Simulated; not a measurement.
# SiO2: stress in a strained cell

SiO2 is deformed so: zz strain of +1 %. What stress and forces result, by LAPW, PAW and all-electron datasets made for the crystal?

Method: DFT PBEsol, scalar-relativistic.

## 1. Starting point

The structure is tetragonal, space group I-42d (No. 122). The conventional cell has a = 4.748 Å, b = 4.748 Å, c = 7.488 Å, α = 90.00°, β = 90.00°, γ = 90.00°. Si (site symmetry -4) is surrounded by 4 O at 1.62 Å. O (site symmetry 2) is surrounded by 2 Si at 1.62 Å.

Structure file:

```cif
data_structure
_symmetry_space_group_name_H-M 'P 1'
_symmetry_Int_Tables_number 1
_cell_length_a 5.0289
_cell_length_b 5.0289
_cell_length_c 5.0289
_cell_angle_alpha 123.661
_cell_angle_beta 123.661
_cell_angle_gamma 83.768
_cell_volume 84.41
loop_
_atom_site_label
_atom_site_type_symbol
_atom_site_fract_x
_atom_site_fract_y
_atom_site_fract_z
_atom_site_occupancy
Si1 Si 0.00000 0.00000 0.00000 1
Si2 Si 0.75000 0.25000 0.50000 1
O1 O 0.99838 0.62500 0.87338 1
O2 O 0.37500 0.24838 0.37338 1
O3 O 0.75162 0.12500 0.12662 1
O4 O 0.87500 0.00162 0.62662 1
```

Atoms are numbered in the order of the input: Si1, Si2, O3, O4, O5, O6.

## 2. After the deformation

Space group I-42d before, I-42d after.

## 3. LAPW, all electrons

Contents of input.yaml:

```yaml
crystal:
  lattice:
    - [-2.37405, 2.37405, 3.78144]
    - [2.37405, -2.37405, 3.78144]
    - [2.37405, 2.37405, -3.78144]
  atoms:
    - { symbol: Si, position: [0.0, 0.0, 0.0] }
    - { symbol: Si, position: [0.75, 0.25, 0.5] }
    - { symbol: O, position: [0.99838, 0.625, 0.87338] }
    - { symbol: O, position: [0.375, 0.24838, 0.37338] }
    - { symbol: O, position: [0.75162, 0.125, 0.12662] }
    - { symbol: O, position: [0.875, 0.00162, 0.62662] }
kpoints:
  mp_grid: { grid: [7, 7, 7] }
  band_path:
    path:
      - [0.0, 0.0, 0.0]
      - [0.0, 0.0, 0.5]
      - [0.25, 0.25, 0.25]
      - [0.0, 0.5, 0.0]
      - [0.0, 0.0, 0.0]
      - [0.5, 0.5, -0.5]
      - [0.3485383541, 0.6514616459, -0.3485383541]
      - [-0.3485383541, 0.3485383541, 0.3485383541]
      - [0.0, 0.0, 0.0]
    npoints: 5
scf:
  occupations: { method: fermi_dirac, width: 0.03 }
hamiltonian:
  xc: pbesol
  pseudopotentials: { kind: all_electron, lapw: { basis_error: 0.001 } }
output:
  forces: true
  stress: true
  eigenvalues: true
```

Launch:

```
> dft run input.yaml --threads 2 --pin off --max-ram 8192MiB --backend cpu --events-out ev --progress --plain --runs-dir out
```

The log of the run:

```text
LAPW: plane waves up to 11.946 Å⁻¹, error target 1.0e-3 eV per atom; small_component_spin mean_spin; O in spheres of 0.785 Å, 8 of its electrons in bands, Dirac shells []; Si in spheres of 0.842 Å, 12 of its electrons in bands, Dirac shells []
Engine: dft
Pseudopotentials: kind: all_electron
Pseudopotential: Si, LAPW, valence charge 12, Koelling and Harmon's equation, gaussian nucleus
Pseudopotential: O, LAPW, valence charge 8, Koelling and Harmon's equation, gaussian nucleus
Functional definition: PBEsol
  exchange = pbesol_x
  correlation = pbesol_c
Crystal: 6 atoms, lattice volume = 85.250 Å³
Basis set: ecut = 543.6963345458319 eV, 2439 PW (Γ), exchange–correlation at level 2
Bands: 34, of which v1, the nominal top of the filled ones, is band 28 counted from 1 (27 counted from 0)
Symmetry: 8 space group operations
Space group: I-42d (ITA 122), of the structure as read, at distance tolerance 4.4e-5 Å
k-points: 40 of 343 (time reversal used)
Non-local potential: Si, projectors of the file, none
Non-local potential: O, projectors of the file, none
Initial density: superposition of atomic densities (chi_scale 0.1, normalization cell, long waves kept (reshape's long-wave potential 0.06 eV rms))
Initial wavefunctions: plane waves of lowest kinetic energy (no species holds an atomic orbital)
Functional: x = pbesol(κ = 0.804, μ = 0.12345679012345678), c = pbesol(β = 0.046)
iter 1 solved again at ethr=2.38e-2 eV; its pass at ethr=1.00e-1 eV (dr2=1.33e1 eV) is discarded
SCF iter   1: F=—  HF=-23935.882386 eV  |F-HF|=—  |Δ(HF+E_count)|=         —  Δρ=1.29e-1  dr2=1.33e1  ethr=2.38e-2  ⟨swp⟩=2.0  Hψ=9683  notcnv=0
preconditioner: auto → Resta (q_TF=auto, 2.544 Å⁻¹)  ε∞=2.6  [insulator: Δε(μ)=7.823 eV  Ē_g=18.157 eV  σ=0.030 eV  W_gap=1.00  n_scr=22 (ndim 8)  ℏωp=22.8 eV  f_vac=0.217  D(μ)=0.00/eV (n_scr^D=0)  ε∞_Penn≈2.6]
iter 2 solved again at ethr=7.18e-4 eV; its pass at ethr=2.38e-2 eV (dr2=4.02e-1 eV) is discarded
SCF iter   2: F=—  HF=-23930.122692 eV  |F-HF|=—  |Δ(HF+E_count)|=    5.76e0  Δρ=2.93e-2  dr2=4.02e-1  ethr=7.18e-4  ⟨swp⟩=2.2  Hψ=7337  notcnv=0
SCF iter   3: F=—  HF=-23929.966256 eV  |F-HF|=—  |Δ(HF+E_count)|=         —  Δρ=2.12e-2  dr2=3.66e-1  ethr=7.18e-4  ⟨swp⟩=2.1  Hψ=4123  notcnv=0
the basis was enlarged: its passes take 1.1 MiB over the memory plan, 2 of 2 planned eigensolver slots
SCF iter   4: F=—  HF=-23929.939585 eV  |F-HF|=—  |Δ(HF+E_count)|=   2.67e-2  Δρ=3.73e-3  dr2=1.02e-2  ethr=6.54e-4  ⟨swp⟩=2.0  Hψ=4120  notcnv=0
SCF iter   5: F=—  HF=-23929.945599 eV  |F-HF|=—  |Δ(HF+E_count)|=   6.01e-3  Δρ=6.15e-4  dr2=5.05e-4  ethr=1.82e-5  ⟨swp⟩=3.0  Hψ=4263  notcnv=0
SCF iter   6: F=—  HF=-23929.946273 eV  |F-HF|=—  |Δ(HF+E_count)|=   6.74e-4  Δρ=1.22e-4  dr2=1.81e-5  ethr=9.02e-7  ⟨swp⟩=3.0  Hψ=4534  notcnv=0
SCF iter   7: F=—  HF=-23929.946286 eV  |F-HF|=—  |Δ(HF+E_count)|=   1.24e-5  Δρ=2.57e-5  dr2=6.89e-7  ethr=3.23e-8  ⟨swp⟩=3.0  Hψ=4360  notcnv=0
SCF iter   8: F=-23929.946288 eV  HF=-23929.946288 eV  |F-HF|=8.84e-8  |Δ(HF+E_count)|=   2.20e-6  Δρ=7.80e-6  dr2=5.43e-8  ethr=1.23e-9  ⟨swp⟩=3.0  Hψ=4382  notcnv=0
SCF 1 converged in 8 iterations: F = -23929.946288 eV  dr2 = 5.43e-8
NSCF: frozen V_eff on 41 k-points
SCF converged after 8 iterations
Free energy (F): -23929.946288 eV
Harris-Foulkes:  -23929.946288 eV  (|F-HF|=8.84e-8)
Internal energy: -23929.946288 eV  (E = F + TS)
E sigma→0 (E₀):  -23929.946288 eV
Fermi energy:    4.628529 eV
--- Per-component energies (eV) ---
  E_band       = -5708.136384
  E_kinetic    = 23951.836657
  E_xc         = -2017.865953
  E_electrostatic = -45863.916992  (all electrons and nuclei)
  E_smearing   = -0.000000  (= −TS)
  E_closure    = 0.000000  (closes the sum)
  E_atoms      = -23880.500076  (free atoms, spherical and without spin; not in F)
  Σ components = -23929.946288   (vs F -23929.946288, Δ=0.00e0)
  Basis errors (estimates in eV, not in F): energy 5.5e-4 per atom: plane waves 5.0e-4 (3.2e-4 summed), levels above the bands 2.3e-126, relativity 4.9e-8, radial functions 4.4e-5, core shells 7.9e-11; eigenvalues (radial functions only) 9.8e-6; not estimated: angular momenta, meshes, grids; target (lapw.basis_error) 1.0e-3; muffin-tin radii O 0.785 Å, Si 0.842 Å
--- Forces (eV/Å), atoms counted from 1 ---
  atom   1  Si    -0.00000000     0.00000000     0.00000000
  atom   2  Si    -0.00000000     0.00000000     0.00000000
  atom   3  O     -0.00000000    -0.12474376     0.00000000
  atom   4  O     -0.12474376     0.00000000    -0.00000000
  atom   5  O      0.00000000     0.12474376    -0.00000000
  atom   6  O      0.12474376     0.00000000    -0.00000000
  max |Σ_I F_I| component: 2.37e-17 eV/Å
--- Stress (GPa, compression-positive) ---
        0.196732      -0.000000       0.000000
       -0.000000       0.196732       0.000000
        0.000000       0.000000      -2.508773
  P = ⅓ Tr σ = -0.7051 GPa (-7.051 kbar)
--- Band table (eV; the first three rows and the last of 40) ---
  k-point 0: bands = ["-499.8113", "-499.8113", "-499.8113", "-499.8113", "-129.8924", "-129.8922", "-86.1979", "-86.1979", "-86.1971", "-86.1971", "-86.1812", "-86.1802", "-17.3417", "-15.2430", "-15.1964", "-15.1964", "-7.1643", "-3.6115", "-3.6115", "-3.3699", "-0.8115", "-0.3949", "0.2846", "0.2846", "0.3092", "0.5667", "1.6336", "1.6336", "7.5328", "10.1711", "12.7152", "12.7152", "12.8864", "13.1681"]
  k-point 1: bands = ["-499.8113", "-499.8113", "-499.8113", "-499.8113", "-129.8924", "-129.8922", "-86.1979", "-86.1979", "-86.1972", "-86.1971", "-86.1811", "-86.1802", "-17.2525", "-15.3327", "-15.2488", "-15.2110", "-6.9731", "-3.8252", "-3.5173", "-3.2340", "-0.8932", "-0.3103", "-0.0232", "0.2194", "0.3025", "0.7127", "1.5930", "1.6012", "8.0091", "10.4914", "12.0186", "12.5572", "12.9356", "13.0554"]
  k-point 2: bands = ["-499.8113", "-499.8113", "-499.8113", "-499.8113", "-129.8923", "-129.8922", "-86.1978", "-86.1978", "-86.1973", "-86.1973", "-86.1810", "-86.1804", "-16.9965", "-15.6822", "-15.2687", "-15.2440", "-6.4541", "-4.2932", "-3.2769", "-3.0456", "-1.0632", "-0.4968", "-0.1765", "-0.0445", "0.4290", "0.9104", "1.5040", "1.5129", "9.1545", "11.2435", "11.4768", "12.0557", "12.8258", "13.1643"]
  k-point 39: bands = ["-499.8113", "-499.8113", "-499.8113", "-499.8113", "-129.8923", "-129.8923", "-86.1979", "-86.1979", "-86.1971", "-86.1971", "-86.1807", "-86.1806", "-16.4730", "-16.3796", "-15.2425", "-15.2263", "-5.2555", "-5.0395", "-3.0688", "-3.0027", "-0.9456", "-0.6771", "-0.4298", "-0.0051", "0.1099", "0.2846", "1.4714", "1.5277", "10.5776", "10.6833", "11.0298", "11.2330", "13.4187", "13.5509"]
```

Wall time 86 s (2 threads of Intel Xeon Platinum 8375C at 2.90GHz (Ice Lake), shared host); peak memory 0.73 GiB.

Result: pressure -0.71 GPa; gap 5.90 eV, direct at Γ; largest force 0.125 eV/Å.

## 4. PAW on the default files

Contents of input.yaml:

```yaml
crystal:
  lattice:
    - [-2.37405, 2.37405, 3.78144]
    - [2.37405, -2.37405, 3.78144]
    - [2.37405, 2.37405, -3.78144]
  atoms:
    - { symbol: Si, position: [0.0, 0.0, 0.0] }
    - { symbol: Si, position: [0.75, 0.25, 0.5] }
    - { symbol: O, position: [0.99838, 0.625, 0.87338] }
    - { symbol: O, position: [0.375, 0.24838, 0.37338] }
    - { symbol: O, position: [0.75162, 0.125, 0.12662] }
    - { symbol: O, position: [0.875, 0.00162, 0.62662] }
kpoints:
  mp_grid: { grid: [7, 7, 7] }
scf:
  occupations: { method: fermi_dirac, width: 0.03 }
hamiltonian:
  xc: pbesol
  pseudopotentials: { kind: paw }
output:
  forces: true
  stress: true
  eigenvalues: true
  efg: { contact_densities: true }
  write_density: true
  write_potential: true
  elf: true
  volumetric_format: npy
```

Launch:

```
> dft run input.yaml --threads 2 --pin off --max-ram 8192MiB --backend cpu --events-out ev --progress --plain --runs-dir out
```

The log of the run:

```text
[... 1 set-up line as earlier in the session ...]
Pseudopotentials: kind: paw
Pseudopotential: Si, paw, valence charge 4, recommended cutoff 420 eV (normal)
Pseudopotential: O, paw, valence charge 6, recommended cutoff 420 eV (normal)
[... 3 set-up lines as earlier in the session ...]
Crystal: 6 atoms, lattice volume = 85.250 Å³
Basis set: ecut = 420 eV, 1653 PW (Γ), exchange–correlation on 72×72×72 points (8 copies of the dense FFT grid, shifted against one another)
Bands: 22, of which v1, the nominal top of the filled ones, is band 16 counted from 1 (15 counted from 0)
[... 2 set-up lines as earlier in the session ...]
k-points: 40 of 343 (time reversal used)
Non-local potential: Si, projectors of the file, l = 0: 2, l = 1: 2, l = 2: 2
Non-local potential: O, projectors of the file, l = 0: 2, l = 1: 2, l = 2: 1
PAW form: soft (Blöchl's): semilocal exchange-correlation on the pseudo side does not see the compensation charge
PAW frozen core: Si, regenerated for the run's functional, and the local potential with it (the file was generated under x = pbe(κ = 0.804, μ = 0.2195149727645171), c = pbe(β = 0.06672455060314922))
PAW frozen core: O, regenerated for the run's functional, and the local potential with it (the file was generated under x = pbe(κ = 0.804, μ = 0.2195149727645171), c = pbe(β = 0.06672455060314922))
PAW one-centre angular grid: Si, 110 points (default); XC on 64 Gauss nodes
PAW one-centre angular grid: O, 110 points (default); XC on 64 Gauss nodes
Initial density: superposition of atomic densities (neutral atoms: chi_scale 0, normalization atom), corrected by the library's trained network
Initial wavefunctions: pseudopotential atomic-orbital guess
[... 1 set-up line as earlier in the session ...]
SCF iter   1: F=—  HF=-3493.208283 eV  |F-HF|=—  |Δ(HF+E_count)|=         —  Δρ=1.04e-2  dr2=6.94e-2  ethr=1.77e-3  ⟨swp⟩=6.9  Hψ=5215  notcnv=0  defer=1
preconditioner: auto → none  [insulator: Δε(μ)=5.783 eV  Ē_g=16.410 eV  σ=0.030 eV  W_gap=1.00  n_scr=14 (ndim 8)  ℏωp=22.8 eV  f_vac=0.209  D(μ)=0.00/eV (n_scr^D=0)  ε∞_Penn≈2.9]
SCF iter   2: F=—  HF=-3493.192613 eV  |F-HF|=—  |Δ(HF+E_count)|=   1.57e-2  Δρ=3.91e-3  dr2=8.12e-3  ethr=2.17e-4  ⟨swp⟩=2.0  Hψ=1878  notcnv=0  defer=77
SCF iter   3: F=—  HF=-3493.190224 eV  |F-HF|=—  |Δ(HF+E_count)|=   2.39e-3  Δρ=5.22e-4  dr2=8.05e-5  ethr=2.54e-5  ⟨swp⟩=2.0  Hψ=1446  notcnv=0  defer=77
SCF iter   4: F=—  HF=-3493.190484 eV  |F-HF|=—  |Δ(HF+E_count)|=   2.59e-4  Δρ=7.56e-5  dr2=2.21e-6  ethr=2.52e-7  ⟨swp⟩=2.0  Hψ=1471  notcnv=0  defer=77
SCF iter   5: F=—  HF=-3493.190485 eV  |F-HF|=—  |Δ(HF+E_count)|=   1.02e-6  Δρ=3.00e-5  dr2=2.59e-7  ethr=6.90e-9  ⟨swp⟩=2.4  Hψ=1318  notcnv=0  defer=77
SCF iter   6: F=-3493.190485 eV  HF=-3493.190485 eV  |F-HF|=1.95e-9  |Δ(HF+E_count)|=   1.09e-7  Δρ=1.55e-6  dr2=1.00e-9  ethr=3.13e-10  ⟨swp⟩=14.3  Hψ=6665  notcnv=0
SCF 1 converged in 6 iterations: F = -3493.190485 eV  dr2 = 1.00e-9
SCF converged after 6 iterations
Free energy (F): -3493.190485 eV
Harris-Foulkes:  -3493.190485 eV  (|F-HF|=1.95e-9)
Internal energy: -3493.190485 eV  (E = F + TS)
E sigma→0 (E₀):  -3493.190485 eV
Fermi energy:    4.012151 eV
--- Per-component energies (eV) ---
  E_band       = -175.352236
  E_kinetic    = 800.577887
  E_local      = -2197.562234  (includes V_loc(G=0)·N_el)
  E_nonlocal   = 241.773711
  E_hartree    = 801.401370
  E_xc         = -402.881167
  E_vxc        = -470.349279  (∫ρ·V_xc dr)
  E_paw        = -1611.401664  (= ΣΔE_a)
  E_vpaw       = -152.605159  (= ΣTr[D̂ρ^β])
  E_aug_tail   = 0.010342  (compensation charges beyond the density's cutoff)
  E_ewald      = -1125.313001
  E_core_change = 0.204273  (= ΣΔE_core)
  E_smearing   = -0.000000  (= −TS)
  E_closure    = -0.000000  (closes the sum)
  Σ components = -3493.190485   (vs F -3493.190485, Δ=0.00e0)
--- Forces (eV/Å), atoms counted from 1 ---
  atom   1  Si     0.00000000     0.00000000    -0.00000000
  atom   2  Si    -0.00000000     0.00000000     0.00000000
  atom   3  O      0.00000000    -0.11949978     0.00000000
  atom   4  O     -0.11949978    -0.00000000    -0.00000000
  atom   5  O      0.00000000     0.11949978    -0.00000000
  atom   6  O      0.11949978    -0.00000000     0.00000000
  max |Σ_I F_I| component: 1.11e-16 eV/Å
--- Stress (GPa, compression-positive) ---
        0.261601       0.000000       0.000000
       -0.000000       0.261601      -0.000000
        0.000000      -0.000000      -2.432101
  P = ⅓ Tr σ = -0.6363 GPa (-6.363 kbar)
--- PAW observables at the nuclei: V_zz in 10²¹ V/m², potentials from the cell's mean, atoms counted from 1 ---
  atom   1  Si V_zz =    -0.746133   η = 0.0000   by run symmetry: allowed
            electrostatic potential = -1353.703206 V   contact ρ = 12752.391947 e/Å³
  atom   2  Si V_zz =    -0.746133   η = 0.0000   by run symmetry: allowed
            electrostatic potential = -1353.703206 V   contact ρ = 12752.391947 e/Å³
  atom   3  O  V_zz =    +8.954248   η = 0.3321   by run symmetry: allowed
            electrostatic potential = -617.572699 V   contact ρ = 2140.405156 e/Å³
  atom   4  O  V_zz =    +8.954248   η = 0.3321   by run symmetry: allowed
            electrostatic potential = -617.572699 V   contact ρ = 2140.405156 e/Å³
  atom   5  O  V_zz =    +8.954248   η = 0.3321   by run symmetry: allowed
            electrostatic potential = -617.572699 V   contact ρ = 2140.405156 e/Å³
  atom   6  O  V_zz =    +8.954248   η = 0.3321   by run symmetry: allowed
            electrostatic potential = -617.572699 V   contact ρ = 2140.405156 e/Å³
--- Band table (eV; the first three rows and the last of 40) ---
  k-point 0: bands = ["-17.9574", "-15.8572", "-15.8105", "-15.8105", "-7.7752", "-4.2228", "-4.2228", "-3.9809", "-1.4221", "-1.0064", "-0.3246", "-0.3246", "-0.3008", "-0.0421", "1.0217", "1.0217", "6.9117", "9.5638", "12.1038", "12.1038", "12.2659", "12.5567"]
  k-point 1: bands = ["-17.8682", "-15.9469", "-15.8630", "-15.8250", "-7.5839", "-4.4364", "-4.1285", "-3.8451", "-1.5039", "-0.9217", "-0.6331", "-0.3909", "-0.3071", "0.1034", "0.9814", "0.9896", "7.3879", "9.8840", "11.4034", "11.9422", "12.3283", "12.4476"]
  k-point 2: bands = ["-17.6120", "-16.2967", "-15.8829", "-15.8581", "-7.0649", "-4.9042", "-3.8881", "-3.6566", "-1.6741", "-1.1070", "-0.7873", "-0.6556", "-0.1817", "0.3003", "0.8927", "0.9013", "8.5329", "10.6364", "10.8636", "11.4413", "12.2182", "12.5543"]
  k-point 39: bands = ["-17.0883", "-16.9948", "-15.8565", "-15.8403", "-5.8657", "-5.6497", "-3.6801", "-3.6138", "-1.5569", "-1.2883", "-1.0408", "-0.6159", "-0.5007", "-0.3262", "0.8600", "0.9164", "9.9594", "10.0665", "10.4220", "10.6255", "12.7951", "12.9240"]
```

It took 4.5 s on 2 threads of Intel Xeon Platinum 8375C at 2.90GHz (Ice Lake), shared host; peak memory 0.41 GiB.

Read from it: pressure -0.64 GPa; gap on the k mesh 5.89 eV (an odd mesh misses the zone boundary); largest force 0.119 eV/Å; Vzz Si1 -0.75 (η = 0.00), O3 8.95 (η = 0.33) (10²¹ V/m²).

The fields are shown in the conventional cell of this run's space group, carried over from its grid by interpolation.

Density in a lattice plane of the grid's cell (edges 4.75 and 7.56 Å, at 0.000 of the third edge), which holds Si.

Ten even steps from ' ' (0.00 e/Å³) to '@' (1.85 e/Å³):
```
  ..--====--..      ..--====--..
..::==%%@@##--......--##@@%%==::
....--##@@%%==::..::==%%@@##--..
    ..--====--..  ..--====--..  
      ....::..      ..::....    
          ......  ......        
          ..............        
            ..........          
                                
                                
                                
                                
                                
                                
                                
                                
......                      ....
........                  ......
  ......                  ......
    ..::....          ....::..  
```
Columns run along the first of these edges and rows up along the second, over one cell in 16 and 20 even steps from the bottom left corner. Atoms in the plane (fractional): Si at (0.00, 0.00), Si at (0.50, 0.75).

ELF in the same plane.

Values, 12 rows by 8 columns:
```
0.13 0.80 0.79 0.67 0.12 0.67 0.79 0.81
0.12 0.67 0.79 0.80 0.14 0.80 0.79 0.67
0.03 0.24 0.41 0.22 0.38 0.21 0.41 0.24
0.00 0.02 0.12 0.29 0.14 0.29 0.12 0.02
0.00 0.03 0.19 0.22 0.12 0.22 0.19 0.03
0.00 0.00 0.02 0.04 0.03 0.04 0.02 0.00
0.00 0.00 0.01 0.00 0.00 0.00 0.01 0.00
0.00 0.00 0.01 0.00 0.00 0.00 0.01 0.00
0.03 0.04 0.03 0.00 0.00 0.00 0.03 0.05
0.12 0.23 0.19 0.03 0.00 0.03 0.19 0.22
0.13 0.29 0.12 0.02 0.00 0.02 0.12 0.29
0.49 0.19 0.41 0.24 0.03 0.24 0.41 0.20
```
Columns run along the first of these edges and rows up along the second, over one cell in 8 and 12 even steps from the bottom left corner. Atoms in the plane (fractional): Si at (0.00, 0.00), Si at (0.50, 0.75).

Both are smooth fields of the valence electrons: close to the nuclei they are not physical.

Maxima of ELF outside the ion cores: 0.87 beside O, off the lines to its neighbours, 0.6 Å from O; 0.85 on the O–Si line, 0.7 Å from O.

(Part 1 of 2 ends here.)
